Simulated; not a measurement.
GaGe3:

```
Ge Ga
1.0
     0.00000    3.38717    3.38717
     3.38717    0.00000    3.38717
     3.38717    3.38717    0.00000
Ge Ga
3 1
Direct
  0.50000 0.50000 0.50000
  0.75000 0.75000 0.75000
  0.25000 0.25000 0.25000
  0.00000 0.00000 0.00000
```

The cell comes from a database or a generator and needn't be the stable form of this composition.

A run of the program on this cell left the log below. Logs are shortened: lines on timing, memory, paths and dates and some standing lists are left out, and cuts for length are marked.

```text
Warning: RAYON_NUM_THREADS=2 ignored (pool sized by the plan → 2); use --threads N
Engine: dft, aarch64-unknown-linux-gnu
Pseudopotentials: kind: paw
Pseudopotential: Ge, paw, valence charge 14, recommended cutoff 420 eV (normal), Ge.paw
Pseudopotential: Ga, paw, valence charge 13, recommended cutoff 420 eV (normal), Ga.paw
Functional definition: PBEsol
  exchange = pbesol_x
  correlation = pbesol_c
Crystal: 4 atoms, lattice volume = 77.721 Å³
Basis set: ecut = 420 eV, 1471 PW (Γ), exchange–correlation on 72×72×72 points (8 copies of the dense FFT grid, shifted against one another)
Bands: 33, of which v1, the nominal top of the filled ones, is band 28 counted from 1 (27 counted from 0)
Symmetry: 48 space group operations
Space group: Fm-3m (ITA 225), of the structure as read, at distance tolerance 4.3e-5 Å
k-points: 20 of 343
Non-local potential: Ge, projectors of the file, l = 0: 2, l = 1: 2, l = 2: 3, l = 3: 1
Non-local potential: Ga, projectors of the file, l = 0: 2, l = 1: 2, l = 2: 3, l = 3: 1
PAW form: soft (Blöchl's): semilocal exchange-correlation on the pseudo side does not see the compensation charge
PAW frozen core: Ge, regenerated for the run's functional, and the local potential with it (the file was generated under x = pbe(κ = 0.804, μ = 0.2195149727645171), c = pbe(β = 0.06672455060314922))
PAW frozen core: Ga, regenerated for the run's functional, and the local potential with it (the file was generated under x = pbe(κ = 0.804, μ = 0.2195149727645171), c = pbe(β = 0.06672455060314922))
PAW one-centre angular grid: Ge, 590 points (default); XC on 64 Gauss nodes
PAW one-centre angular grid: Ga, 590 points (default); XC on 64 Gauss nodes
[... 92 lines left out ...]
  E_vpaw       = -1326.153346  (= ΣTr[D̂ρ^β])
  E_aug_tail   = 0.001052  (compensation charges beyond the density's cutoff)
  E_ewald      = -6344.853115
  E_core_change = 3.616786  (= ΣΔE_core)
  E_smearing   = -0.019373  (= −TS)
  E_closure    = 0.000000  (closes the sum)
  Σ components = -16502.286313   (vs F -16502.286313, Δ=0.00e0)
--- Forces (eV/Å), atoms counted from 1 ---
  atom   1  Ge     0.00000000     0.00000000    -0.00000000
  atom   2  Ge     0.00000000    -0.00000000    -0.00000000
  atom   3  Ge    -0.00000000     0.00000000     0.00000000
  atom   4  Ga     0.00000000    -0.00000000    -0.00000000
  max |Σ_I F_I| component: 1.39e-17 eV/Å
--- Stress (GPa, compression-positive) ---
       19.989519       0.000000      -0.000000
        0.000000      19.989519       0.000000
       -0.000000       0.000000      19.989519
  P = ⅓ Tr σ = 19.9895 GPa (199.895 kbar)
--- Band table (eV; the first three rows and the last of 20) ---
  k-point 0: bands = ["-10.8064", "-10.8064", "-10.7870", "-10.7870", "-10.7870", "-10.7417", "-10.7417", "-10.7417", "-10.6490", "-10.6490", "-10.6488", "-10.6488", "-10.6224", "-10.6224", "-10.6224", "-0.9381", "-0.9381", "-0.9381", "-0.8831", "-0.8831", "-0.6055", "8.8119", "10.1228", "11.8045", "11.8045", "11.8045", "12.0696", "12.0696", "12.0696", "14.0907", "14.0907", "14.0907", "14.6374", "18.6415", "18.6415", "26.5844", "26.5844", "26.5844"]
  k-point 1: bands = ["-10.7994", "-10.7994", "-10.7956", "-10.7936", "-10.7936", "-10.7352", "-10.7352", "-10.7244", "-10.6563", "-10.6563", "-10.6506", "-10.6506", "-10.6314", "-10.6190", "-10.6190", "-0.9441", "-0.9350", "-0.9350", "-0.8845", "-0.8845", "-0.3672", "7.7631", "9.1565", "11.0295", "11.0295", "11.5592", "12.5595", "12.9248", "12.9248", "13.8022", "13.8022", "15.0195", "16.8384", "19.7520", "19.7520", "24.5637", "25.6672", "25.6672"]
  k-point 2: bands = ["-10.8071", "-10.8071", "-10.7995", "-10.7781", "-10.7781", "-10.7241", "-10.7241", "-10.7038", "-10.6746", "-10.6746", "-10.6543", "-10.6543", "-10.6490", "-10.6134", "-10.6134", "-0.9608", "-0.9293", "-0.9293", "-0.8864", "-0.8864", "0.3510", "5.4253", "8.6865", "10.5809", "10.5809", "10.9142", "12.1189", "12.1189", "13.4204", "15.3109", "15.3109", "18.5333", "19.8178", "21.4204", "22.1863", "22.1863", "23.0729", "23.0729"]
  k-point 19: bands = ["-10.8184", "-10.8062", "-10.8012", "-10.7658", "-10.7452", "-10.7277", "-10.7247", "-10.7016", "-10.6889", "-10.6789", "-10.6739", "-10.6647", "-10.6347", "-10.6202", "-10.5965", "-0.9561", "-0.9400", "-0.9154", "-0.9065", "-0.8868", "3.4088", "3.8863", "4.4788", "6.1311", "10.4584", "12.7285", "12.8985", "13.5125", "17.0737", "17.8072", "18.0553", "20.0149", "20.4909", "21.8507", "22.0376", "22.4479", "25.9078", "26.4963"]
--- Relaxed structure (5 steps of the walk, 5 accepted, 1 SCFs on fresh bases) ---
  F+E_penalty+E_count = -16502.28631286 eV   max|allowed force component| = 1.185e-16 eV/Å   (the final SCF, on the basis selected at the relaxed cell)
  cell:  # Å, volume = 61.0114 Å³
    - [4.99983285229614e-34, 3.124594464151758, 3.124594464151758]
    - [3.124594464151758, 1.2993199638866408e-33, 3.124594464151758]
    - [3.124594464151758, 3.124594464151758, -3.917067250288484e-34]
  atoms:
    - { symbol: Ge, position: [0.5, 0.5, 0.5] }
    - { symbol: Ge, position: [0.75, 0.75, 0.75] }
    - { symbol: Ge, position: [0.25, 0.25, 0.25] }
    - { symbol: Ga, position: [-1.2694204064032785e-33, 1.2395098824217713e-33, 1.313397760970148e-33] }
```

**Question.** Write the input and the command behind it.

**Answer.** Relaxation of cell and atoms with PBEsol, no spin polarisation. The files as run (others can give the same):

input.yaml
```yaml
crystal:
  lattice:
    - [0.0, 3.387167, 3.387167]
    - [3.387167, 0.0, 3.387167]
    - [3.387167, 3.387167, 0.0]
  atoms:
    - { symbol: Ge, position: [0.5, 0.5, 0.5] }
    - { symbol: Ge, position: [0.75, 0.75, 0.75] }
    - { symbol: Ge, position: [0.25, 0.25, 0.25] }
    - { symbol: Ga, position: [0.0, 0.0, 0.0] }
hamiltonian:
  xc: pbesol
  pseudopotentials: { kind: paw }
kpoints:
  mp_grid: { grid: [7, 7, 7] }
scf:
  occupations: { method: fermi_dirac, width: 0.05 }
output:
  forces: true
  stress: true
  eigenvalues: true
relax:
  f_tol: 0.01
  max_steps: 40
  cell: { stress_tol: 0.05, p_target: 20.0 }
```

Potentials or basis: built-in PAW.
Run with:
```console
$ dft run input.yaml --threads 2 --pin off --max-ram 5632MiB --backend cpu --events-out ev --progress --plain --runs-dir out
```

Caveat: the volume moved by over 15 %; the plane-wave basis is chosen anew once the cell has moved, so the energies of steps on either side of that aren't comparable; the PAW data sets come from PBE, with cores solved anew for the run's functional, which leaves a small shift of forces and pressure.

Timing: the PBEsol cell relaxation behind this (4 atoms in its input) took 12 s of wall time on 2 threads of Arm Neoverse V1, with a peak memory of 0.4 GiB. The host was shared with other jobs. The program was a development build.
